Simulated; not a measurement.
# AlN: response to strain

AlN is deformed so: zz strain of -3 %. What stress and forces result, by LAPW, PAW and all-electron datasets made for the crystal?

Program: an electronic-structure code. Level of theory: DFT PBE, scalar-relativistic. These are calculated values, not measurements.

## (1) The system as given

The structure is hexagonal, space group P6_3mc (No. 186). Conventional cell: a = 3.111 Å, b = 3.111 Å, c = 4.978 Å, α = 90.00°, β = 90.00°, γ = 120.00°. Around Al (site symmetry 3m) lie 4 N at 1.89 to 1.92 Å. Around N (site symmetry 3m) lie 4 Al at 1.89 to 1.92 Å.

As a file:

```cif
data_structure
_symmetry_space_group_name_H-M 'P 1'
_symmetry_Int_Tables_number 1
_cell_length_a 3.1110
_cell_length_b 3.1110
_cell_length_c 4.9780
_cell_angle_alpha 90.000
_cell_angle_beta 90.000
_cell_angle_gamma 120.000
_cell_volume 41.72
loop_
_atom_site_label
_atom_site_type_symbol
_atom_site_fract_x
_atom_site_fract_y
_atom_site_fract_z
_atom_site_occupancy
Al1 Al 0.33333 0.66667 0.00000 1
Al2 Al 0.66667 0.33333 0.50000 1
N1 N 0.33333 0.66667 0.38500 1
N2 N 0.66667 0.33333 0.88500 1
```

Atoms are numbered in the order of the input: Al1, Al2, N3, N4.

## (2) After the deformation

Space group P6_3mc before, P6_3mc after.

## (3) Full-potential LAPW

input.yaml

```yaml
crystal:
  lattice:
    - [3.1110021516, 0.0, 0.0]
    - [-1.5555010758, 2.6942068945, 0.0]
    - [0.0, 0.0, 4.82866]
  atoms:
    - { symbol: Al, position: [0.3333333333, 0.6666666667, 0.0] }
    - { symbol: Al, position: [0.6666666667, 0.3333333333, 0.5] }
    - { symbol: "N", position: [0.3333333333, 0.6666666667, 0.385] }
    - { symbol: "N", position: [0.6666666667, 0.3333333333, 0.885] }
kpoints:
  mp_grid: { grid: [11, 11, 6] }
  band_path:
    path:
      - [0.0, 0.0, 0.0]
      - [0.5, 0.0, 0.0]
      - [0.3333333333, 0.3333333333, 0.0]
      - [0.0, 0.0, 0.0]
      - [0.0, 0.0, 0.5]
      - [0.5, 0.0, 0.5]
      - [0.3333333333, 0.3333333333, 0.5]
      - [0.0, 0.0, 0.5]
      - [0.5, 0.0, 0.5]
    npoints: 5
scf:
  occupations: { method: fermi_dirac, width: 0.02 }
hamiltonian:
  xc: pbe
  pseudopotentials: { kind: all_electron, lapw: { basis_error: 0.001 } }
output:
  forces: true
  stress: true
  eigenvalues: true
```

The run is started by

```bash
$ dft run input.yaml --threads 1 --pin off --max-ram 4096MiB --backend cpu --events-out ev --progress --plain --runs-dir out
```

The program printed, cut to the lines that bear on the results:

```text
LAPW: plane waves up to 10.147 Å⁻¹, error target 1.0e-3 eV per atom; small_component_spin mean_spin; N in spheres of 0.890 Å, 7 of its electrons in bands, Dirac shells []; Al in spheres of 0.969 Å, 11 of its electrons in bands, Dirac shells []
[...]
Pseudopotentials: kind: all_electron
Pseudopotential: Al, LAPW, valence charge 11, Koelling and Harmon's equation, gaussian nucleus
Pseudopotential: N, LAPW, valence charge 7, Koelling and Harmon's equation, gaussian nucleus
Functional definition: PBE
[...]
Crystal: 4 atoms, lattice volume = 40.472 Å³
Basis set: ecut = 392.27428369660635 eV, 699 PW (Γ), exchange–correlation at level 2
Bands: 22, of which v1, the nominal top of the filled ones, is band 18 counted from 1 (17 counted from 0)
Symmetry: 12 space group operations
Space group: P63mc (ITA 186), of the structure as read, at distance tolerance 3.4e-5 Å
k-points: 64 of 726 (time reversal used)
[...]
SCF iter   1: F=—  HF=-16205.608055 eV  |F-HF|=—  |Δ(HF+E_count)|=         —  Δρ=1.56e-1  dr2=1.15e1  ethr=3.19e-2  ⟨swp⟩=2.0  Hψ=9647  notcnv=0
[...]
the basis was enlarged: its passes take 673.2 KiB over the memory plan, 1 of 1 planned eigensolver slots
[...]
SCF iter   8: F=-16200.728293 eV  HF=-16200.728293 eV  |F-HF|=1.05e-9  |Δ(HF+E_count)|=   4.90e-7  Δρ=9.32e-6  dr2=3.24e-8  ethr=1.61e-9  ⟨swp⟩=3.0  Hψ=4503  notcnv=0
[...]
NSCF: frozen V_eff on 41 k-points
SCF converged after 8 iterations
Free energy (F): -16200.728293 eV
[...]
E sigma→0 (E₀):  -16200.728293 eV
Fermi energy:    11.397877 eV
[...]
--- Forces (eV/Å), atoms counted from 1 ---
  atom   1  Al     0.00000000    -0.00000000    -0.26632720
  atom   2  Al     0.00000000     0.00000000    -0.26632720
  atom   3  N      0.00000000    -0.00000000     0.26630959
  atom   4  N      0.00000000     0.00000000     0.26630959
[...]
--- Stress (GPa, compression-positive) ---
        6.928711       0.000000      -0.000000
       -0.000000       6.928711       0.000000
        0.000000       0.000000      17.393918
  P = ⅓ Tr σ = 10.4171 GPa (104.171 kbar)
--- Band table (eV; the first three rows and the last of 64) ---
  k-point 0: bands = ["-364.4603", "-364.4603", "-91.4053", "-91.4039", "-52.8849", "-52.8709", "-52.8635", "-52.8635", "-52.8609", "-52.8609", "-6.3146", "-3.9264", "3.0360", "8.0460", "8.0460", "8.7972", "8.7972", "9.2216", "13.5677", "15.7211", "20.1310", "20.1506"]
[...]
```

Wall time 21 s (1 thread of Intel Xeon 6975P-C (Granite Rapids), shared host); peak memory 0.43 GiB.

Result: pressure 10.42 GPa; gap 4.35 eV, direct at Γ; largest force 0.266 eV/Å.

## (4) Frozen-core PAW

input.yaml

```yaml
crystal:
  lattice:
    - [3.1110021516, 0.0, 0.0]
    - [-1.5555010758, 2.6942068945, 0.0]
    - [0.0, 0.0, 4.82866]
  atoms:
    - { symbol: Al, position: [0.3333333333, 0.6666666667, 0.0] }
    - { symbol: Al, position: [0.6666666667, 0.3333333333, 0.5] }
    - { symbol: "N", position: [0.3333333333, 0.6666666667, 0.385] }
    - { symbol: "N", position: [0.6666666667, 0.3333333333, 0.885] }
kpoints:
  mp_grid: { grid: [11, 11, 6] }
scf:
  occupations: { method: fermi_dirac, width: 0.02 }
hamiltonian:
  xc: pbe
  pseudopotentials: { kind: paw }
output:
  forces: true
  stress: true
  eigenvalues: true
  efg: { contact_densities: true }
```

The run is started by

```bash
$ dft run input.yaml --threads 1 --pin off --max-ram 4096MiB --backend cpu --events-out ev --progress --plain --runs-dir out
```

The program printed:

```text
Engine: dft
Pseudopotentials: kind: paw
Pseudopotential: Al, paw, valence charge 3, recommended cutoff 420 eV (normal)
Pseudopotential: N, paw, valence charge 5, recommended cutoff 420 eV (normal)
[... 1 set-up line as earlier in the session ...]
  parameter kappa = 0.804
  parameter beta = 0.06672455060314922
  exchange = pbe_x(kappa = kappa, mu = beta*pi^2/3)
  correlation = pbe_c(beta = beta)
Crystal: 4 atoms, lattice volume = 40.472 Å³
Basis set: ecut = 420 eV, 797 PW (Γ), exchange–correlation on 48×48×72 points (8 copies of the dense FFT grid, shifted against one another)
Bands: 12, of which v1, the nominal top of the filled ones, is band 8 counted from 1 (7 counted from 0)
[... 2 set-up lines as earlier in the session ...]
k-points: 64 of 726 (time reversal used)
Non-local potential: Al, projectors of the file, l = 0: 2, l = 1: 2, l = 2: 1
Non-local potential: N, projectors of the file, l = 0: 2, l = 1: 2, l = 2: 1
PAW form: soft (Blöchl's): semilocal exchange-correlation on the pseudo side does not see the compensation charge
PAW one-centre angular grid: Al, 110 points (default); XC on 64 Gauss nodes
PAW one-centre angular grid: N, 110 points (default); XC on 64 Gauss nodes
Initial density: superposition of atomic densities (neutral atoms: chi_scale 0, normalization atom), corrected by the library's trained network
Initial wavefunctions: pseudopotential atomic-orbital guess
Functional: x = pbe(κ = 0.804, μ = 0.2195149727645171), c = pbe(β = 0.06672455060314922)
SCF iter   1: F=—  HF=-1848.417131 eV  |F-HF|=—  |Δ(HF+E_count)|=         —  Δρ=9.36e-4  dr2=1.61e-4  ethr=1.77e-3  ⟨swp⟩=6.3  Hψ=5248  notcnv=0
preconditioner: auto → none  [insulator: Δε(μ)=4.336 eV  Ē_g=13.371 eV  σ=0.020 eV  W_gap=1.00  n_scr=8 (ndim 8)  ℏωp=23.3 eV  f_vac=0.000  D(μ)=0.00/eV (n_scr^D=0)  ε∞_Penn≈4.0]
SCF iter   2: F=—  HF=-1848.417418 eV  |F-HF|=—  |Δ(HF+E_count)|=   2.87e-4  Δρ=4.43e-4  dr2=2.18e-5  ethr=1.01e-6  ⟨swp⟩=2.2  Hψ=1833  notcnv=0
SCF iter   3: F=—  HF=-1848.417403 eV  |F-HF|=—  |Δ(HF+E_count)|=   1.56e-5  Δρ=8.22e-5  dr2=1.03e-6  ethr=1.37e-7  ⟨swp⟩=2.6  Hψ=1319  notcnv=0
iter 4 did not close the SCF: its close was put off for the readings that it lacked (scf_convergence_deferred on its scf_iter line)
SCF iter   4: F=-1848.417405 eV  HF=-1848.417405 eV  |F-HF|=9.74e-9  |Δ(HF+E_count)|=   2.75e-6  Δρ=8.58e-6  dr2=1.19e-8  ethr=6.43e-9  ⟨swp⟩=2.0  Hψ=1266  notcnv=0
iter 5 did not close the SCF: its close was put off for the readings that it lacked (scf_convergence_deferred on its scf_iter line)
SCF iter   5: F=-1848.417405 eV  HF=-1848.417405 eV  |F-HF|=3.38e-10  |Δ(HF+E_count)|=   1.11e-8  Δρ=1.74e-6  dr2=5.49e-10  ethr=7.43e-11  ⟨swp⟩=2.8  Hψ=1385  notcnv=0
SCF iter   6: F=-1848.417405 eV  HF=-1848.417405 eV  |F-HF|=1.36e-12  |Δ(HF+E_count)|=  1.53e-10  Δρ=2.93e-7  dr2=1.24e-11  ethr=3.43e-12  ⟨swp⟩=1.2  Hψ=2280  notcnv=0
SCF 1 converged in 6 iterations: F = -1848.417405 eV  dr2 = 1.24e-11
SCF converged after 6 iterations
Free energy (F): -1848.417405 eV
Harris-Foulkes:  -1848.417405 eV  (|F-HF|=1.36e-12)
Internal energy: -1848.417405 eV  (E = F + TS)
E sigma→0 (E₀):  -1848.417405 eV
Fermi energy:    9.818173 eV
--- Per-component energies (eV) ---
  E_band       = 34.998185
  E_kinetic    = 321.861770
  E_local      = -442.676792  (includes V_loc(G=0)·N_el)
  E_nonlocal   = 111.400172
  E_hartree    = 154.234574
  E_xc         = -204.568879
  E_vxc        = -217.088937  (∫ρ·V_xc dr)
  E_paw        = -1190.748207  (= ΣΔE_a)
  E_vpaw       = -46.967358  (= ΣTr[D̂ρ^β])
  E_aug_tail   = 0.000195  (compensation charges beyond the density's cutoff)
  E_ewald      = -597.920238
  E_smearing   = -0.000000  (= −TS)
  E_closure    = -0.000000  (closes the sum)
  Σ components = -1848.417405   (vs F -1848.417405, Δ=0.00e0)
--- Forces (eV/Å), atoms counted from 1 ---
  atom   1  Al     0.00000000    -0.00000000    -0.26703391
  atom   2  Al     0.00000000     0.00000000    -0.26703391
  atom   3  N     -0.00000000     0.00000000     0.26701561
  atom   4  N      0.00000000    -0.00000000     0.26701561
  max |Σ_I F_I| component: 3.66e-5 eV/Å
--- Stress (GPa, compression-positive) ---
        7.040748      -0.000000       0.000000
        0.000000       7.040748       0.000000
        0.000000       0.000000      17.485499
  P = ⅓ Tr σ = 10.5223 GPa (105.223 kbar)
--- PAW observables at the nuclei: V_zz in 10²¹ V/m², potentials from the cell's mean, atoms counted from 1 ---
  atom   1  Al V_zz =    +0.163064   η = 0.0000   by run symmetry: allowed
            electrostatic potential = -1231.920624 V   contact ρ = 10081.594063 e/Å³
  atom   2  Al V_zz =    +0.163064   η = 0.0000   by run symmetry: allowed
            electrostatic potential = -1231.920624 V   contact ρ = 10081.594063 e/Å³
  atom   3  N  V_zz =    -0.522112   η = 0.0000   by run symmetry: allowed
            electrostatic potential = -517.215593 V   contact ρ = 1412.523495 e/Å³
  atom   4  N  V_zz =    -0.522112   η = 0.0000   by run symmetry: allowed
            electrostatic potential = -517.215593 V   contact ρ = 1412.523495 e/Å³
--- Band table (eV; the first three rows and the last of 64) ---
  k-point 0: bands = ["-7.8759", "-5.4971", "1.4719", "6.4724", "6.4724", "7.2202", "7.2202", "7.6459", "11.9838", "14.1519", "18.5538", "18.5850"]
  k-point 1: bands = ["-7.7597", "-5.7322", "1.8692", "6.5199", "6.5199", "7.0465", "7.1674", "7.1674", "12.4585", "14.2416", "18.3602", "18.5406"]
  k-point 2: bands = ["-7.4225", "-6.2849", "2.8977", "5.7435", "6.6504", "6.6504", "7.0242", "7.0242", "13.3749", "14.3679", "18.0502", "18.5826"]
  k-point 63: bands = ["-5.2658", "-5.2658", "2.3983", "2.3983", "3.7387", "3.7387", "6.8040", "6.8040", "14.8227", "14.8227", "16.0379", "16.0379"]
```

Wall time 2 s (1 thread of Intel Xeon 6975P-C (Granite Rapids), shared host); peak memory 0.39 GiB.

In short: pressure 10.52 GPa; gap on the k mesh 4.34 eV; largest force 0.267 eV/Å; Vzz Al1 0.16 (η = 0.00), N3 -0.52 (η = 0.00) (10²¹ V/m²).

## (5) Datasets made for this crystal

input.yaml, as its differences from that of step 4:

```diff
@@ -16,3 +16,3 @@
   xc: pbe
-  pseudopotentials: { kind: paw }
+  pseudopotentials: { kind: all_electron, datasets: crystal }
 output:
```

The run is started by

```bash
$ dft run input.yaml --threads 1 --pin off --max-ram 4096MiB --backend cpu --events-out ev --progress --plain --runs-dir out
```

The program printed:

```text
hamiltonian.pseudopotentials.datasets: crystal makes datasets for this crystal and solves the spheres of its atoms anew in each pass: cutoff 380.0 eV, the density's 1900.0 eV; for an error of 0.50 meV an atom under PBE, 2.0 meV for the cell; an energy difference from a run of another recipe may be off by several times the error for the cell, under r2SCAN by more, where some 0.1 meV an atom stays at smaller errors; N in spheres of 0.984 Å, 5 of its electrons in bands; Al in spheres of 0.873 Å, 3 of its electrons in bands, 8 on its site; only band paths and densities of states list, in semicore columns, the levels of the semicore shells that are solved separately: 2s of Al, 2p of Al
[... 2 set-up lines as earlier in the session ...]
Pseudopotential: Al, paw, valence charge 11, recommended cutoff 380 eV (normal), Koelling and Harmon's equation, gaussian nucleus
Pseudopotential: N, paw, valence charge 5, recommended cutoff 380 eV (normal), Koelling and Harmon's equation, gaussian nucleus
[... 5 set-up lines as earlier in the session ...]
Crystal: 4 atoms, lattice volume = 40.472 Å³
Basis set: ecut = 380 eV, 687 PW (Γ), exchange–correlation on 48×48×72 points (8 copies of the dense FFT grid, shifted against one another)
Bands: 12, of which v1, the nominal top of the filled ones, is band 8 counted from 1 (7 counted from 0)
[... 2 set-up lines as earlier in the session ...]
k-points: 64 of 726 (time reversal used)
Non-local potential: Al, projectors of the file, l = 0: 1, l = 1: 1
Non-local potential: N, projectors of the file, l = 0: 1, l = 1: 2
[... 1 set-up line as earlier in the session ...]
PAW one-centre angular grid: Al, 110 points (default); XC on its mesh's 1853 points in the sphere
PAW one-centre angular grid: N, 110 points (default); XC on its mesh's 1951 points in the sphere
Initial density: superposition of atomic densities (neutral atoms: chi_scale 0, normalization atom)
[... 2 set-up lines as earlier in the session ...]
iter 1 solved again at ethr=1.00e-1 eV; its pass at ethr=1.00e-1 eV (dr2=1.67e1 eV) is discarded
SCF iter   1: F=—  HF=-16205.243647 eV  |F-HF|=—  |Δ(HF+E_count)|=         —  Δρ=1.91e-1  dr2=1.65e1  ethr=1.00e-1  ⟨swp⟩=2.0  Hψ=4728  notcnv=0
preconditioner: auto → none  [insulator: Δε(μ)=5.965 eV  Ē_g=14.878 eV  σ=0.020 eV  W_gap=1.00  n_scr=8 (ndim 8)  ℏωp=23.3 eV  f_vac=0.000  D(μ)=0.00/eV (n_scr^D=0)  ε∞_Penn≈3.5]
SCF iter   2: F=—  HF=-16201.233533 eV  |F-HF|=—  |Δ(HF+E_count)|=    4.01e0  Δρ=8.83e-2  dr2=1.87e0  ethr=1.00e-1  ⟨swp⟩=3.4  Hψ=2239  notcnv=0
iter 3 solved again at ethr=7.20e-4 eV; its pass at ethr=1.17e-2 eV (dr2=1.15e-1 eV) is discarded
SCF iter   3: F=—  HF=-16200.706726 eV  |F-HF|=—  |Δ(HF+E_count)|=   5.27e-1  Δρ=2.30e-2  dr2=1.14e-1  ethr=7.20e-4  ⟨swp⟩=2.3  Hψ=3560  notcnv=0  defer=4
SCF iter   4: F=—  HF=-16200.728944 eV  |F-HF|=—  |Δ(HF+E_count)|=   2.22e-2  Δρ=3.24e-3  dr2=3.42e-3  ethr=7.12e-4  ⟨swp⟩=2.0  Hψ=1537  notcnv=0  defer=1
SCF iter   5: F=—  HF=-16200.729231 eV  |F-HF|=—  |Δ(HF+E_count)|=   2.87e-4  Δρ=5.00e-4  dr2=7.05e-5  ethr=2.14e-5  ⟨swp⟩=3.6  Hψ=2527  notcnv=0  defer=7
SCF iter   6: F=—  HF=-16200.729346 eV  |F-HF|=—  |Δ(HF+E_count)|=   1.16e-4  Δρ=1.15e-4  dr2=1.90e-6  ethr=4.40e-7  ⟨swp⟩=3.0  Hψ=1804  notcnv=0
SCF iter   7: F=—  HF=-16200.729351 eV  |F-HF|=—  |Δ(HF+E_count)|=   4.74e-6  Δρ=2.61e-5  dr2=1.49e-7  ethr=1.19e-8  ⟨swp⟩=3.0  Hψ=1804  notcnv=0
SCF iter   8: F=-16200.729351 eV  HF=-16200.729351 eV  |F-HF|=1.30e-8  |Δ(HF+E_count)|=   3.56e-8  Δρ=8.19e-6  dr2=1.58e-8  ethr=9.34e-10  ⟨swp⟩=2.0  Hψ=1281  notcnv=0
SCF 1 converged in 8 iterations: F = -16200.729349 eV  dr2 = 1.58e-8
  Residual-converged pass: ⟨swp⟩=3.4  Hψ=1829  notcnv=0  max |occ|·‖R‖ = 6.6e-6 eV (tolerance 6.7e-6 eV)  dr2=1.46e-8  dr2_onsite=8.83e-9  max |Δocc| = 0.0e0
SCF converged after 8 iterations
Free energy (F): -16200.729349 eV
Harris-Foulkes:  -16200.729349 eV  (|F-HF|=1.30e-8)
Internal energy: -16200.729349 eV  (E = F + TS)
E sigma→0 (E₀):  -16200.729349 eV
Past the cutoff: the bands carry plane waves up to 1.75 times it, of which those up to 1.5 times it add -0.000156 eV an atom, each by itself; the spheres take 0.000118 eV an atom off the energy for waves past 1.75 times it
By the cutoff:   a pressure is off by up to 0.007 GPa (1.2 times the spheres' own share and the shells' term, over an atom's volume, and 0.004 GPa: a bound that held against runs at twice the plane waves)
Past the cutoffs: a stress includes 0.0089 GPa for waves and charges beyond them, in addition to the slope of what the spheres take
In the spheres:  the bands' charges fall short by 7.6e-7 e at most (sound up to 1e-3), those of shells solved beside the bands by 3.4e-7 e (sound up to 5e-4)
Fermi energy:    11.397780 eV
--- Per-component energies (eV) ---
  The terms above E_closure are by the made datasets' own strengths, without shells solved beside the bands.
--- Forces (eV/Å), atoms counted from 1 ---
  atom   1  Al     0.00000000    -0.00000000    -0.26635025
  atom   2  Al     0.00000000     0.00000000    -0.26635025
  atom   3  N     -0.00000000    -0.00000000     0.26634125
  atom   4  N      0.00000000     0.00000000     0.26634125
  max |Σ_I F_I| component: 1.80e-5 eV/Å
--- Stress (GPa, compression-positive) ---
        6.926263      -0.000000       0.000000
        0.000000       6.926263       0.000000
        0.000000      -0.000000      17.391740
  P = ⅓ Tr σ = 10.4148 GPa (104.148 kbar)
  It holds what live shells' own plane waves past their cutoff add
--- PAW observables at the nuclei: V_zz in 10²¹ V/m², potentials from the cell's mean, atoms counted from 1 ---
  atom   1  Al V_zz =    +0.194333   η = 0.0000   by run symmetry: allowed
            electrostatic potential = -1231.617652 V   contact ρ = 10087.671838 e/Å³
  atom   2  Al V_zz =    +0.194333   η = 0.0000   by run symmetry: allowed
            electrostatic potential = -1231.617652 V   contact ρ = 10087.671838 e/Å³
  atom   3  N  V_zz =    -0.510473   η = 0.0000   by run symmetry: allowed
            electrostatic potential = -517.242045 V   contact ρ = 1412.772316 e/Å³
  atom   4  N  V_zz =    -0.510473   η = 0.0000   by run symmetry: allowed
            electrostatic potential = -517.242045 V   contact ρ = 1412.772316 e/Å³
--- Band table (eV; the first three rows and the last of 64) ---
  k-point 0: bands = ["-6.3146", "-3.9264", "3.0360", "8.0460", "8.0460", "8.7971", "8.7971", "9.2215", "13.5676", "15.7210"]
  k-point 1: bands = ["-6.1979", "-4.1625", "3.4345", "8.0933", "8.0933", "8.6219", "8.7438", "8.7438", "14.0409", "15.8109"]
  k-point 2: bands = ["-5.8593", "-4.7172", "4.4659", "7.3174", "8.2248", "8.2248", "8.6004", "8.6004", "14.9550", "15.9393"]
  k-point 63: bands = ["-3.6935", "-3.6935", "3.9635", "3.9635", "5.3072", "5.3072", "8.3766", "8.3766", "16.3978", "16.3978"]
```

It took 8.2 s on 1 thread of Intel Xeon 6975P-C (Granite Rapids), shared host; peak memory 0.64 GiB.

Result: pressure 10.41 GPa; gap on the k mesh 4.35 eV; largest force 0.266 eV/Å; Vzz Al1 0.19 (η = 0.00), N3 -0.51 (η = 0.00) (10²¹ V/m²).

## (6) Stress and forces compared

Stress (GPa, compression positive):

| method | xx | yy | zz | yz | xz | xy |
| --- | --- | --- | --- | --- | --- | --- |
| LAPW | 6.93 | 6.93 | 17.39 | 0.00 | 0.00 | 0.00 |
| PAW | 7.04 | 7.04 | 17.49 | 0.00 | 0.00 | 0.00 |
| crystal datasets | 6.93 | 6.93 | 17.39 | 0.00 | 0.00 | 0.00 |

Forces (eV/Å):

| atom | LAPW x | LAPW y | LAPW z | PAW x | PAW y | PAW z | crystal datasets x | crystal datasets y | crystal datasets z |
| --- | --- | --- | --- | --- | --- | --- | --- | --- | --- |
| Al1 | 0.000 | 0.000 | -0.266 | 0.000 | 0.000 | -0.267 | 0.000 | 0.000 | -0.266 |
| Al2 | 0.000 | 0.000 | -0.266 | 0.000 | 0.000 | -0.267 | 0.000 | 0.000 | -0.266 |
| N3 | 0.000 | 0.000 | 0.266 | 0.000 | 0.000 | 0.267 | 0.000 | 0.000 | 0.266 |
| N4 | 0.000 | 0.000 | 0.266 | 0.000 | 0.000 | 0.267 | 0.000 | 0.000 | 0.266 |

| method | pressure (GPa) | gap on the k mesh (eV) | largest force (eV/Å) | Vzz Al1 (10²¹ V/m²) | Vzz N3 (10²¹ V/m²) | SCF cycles, all passes |
| --- | --- | --- | --- | --- | --- | --- |
| LAPW | 10.42 | 4.35 | 0.266 | – | – | 8 |
| PAW | 10.52 | 4.34 | 0.267 | 0.16 | -0.52 | 6 |
| crystal datasets | 10.41 | 4.35 | 0.266 | 0.19 | -0.51 | 8 |

## (7) Outcome

| quantity | value |
| --- | --- |
| pressure | LAPW 10.42, PAW 10.52, crystal datasets 10.41 GPa |
| largest shear or deviatoric stress (LAPW) | 6.98 GPa |

**Reading.** The largest part of the stress beyond the pressure is 6.98 GPa in size, in the zz component; the atoms are carried along and not relaxed. No run of the undeformed cell stands beside it, so the pressure holds what the given cell had before the change. PAW: stress within 0.11 GPa of LAPW, forces within 1 meV/Å. Crystal datasets: stress within 0.01 GPa of LAPW, forces within 1 meV/Å.
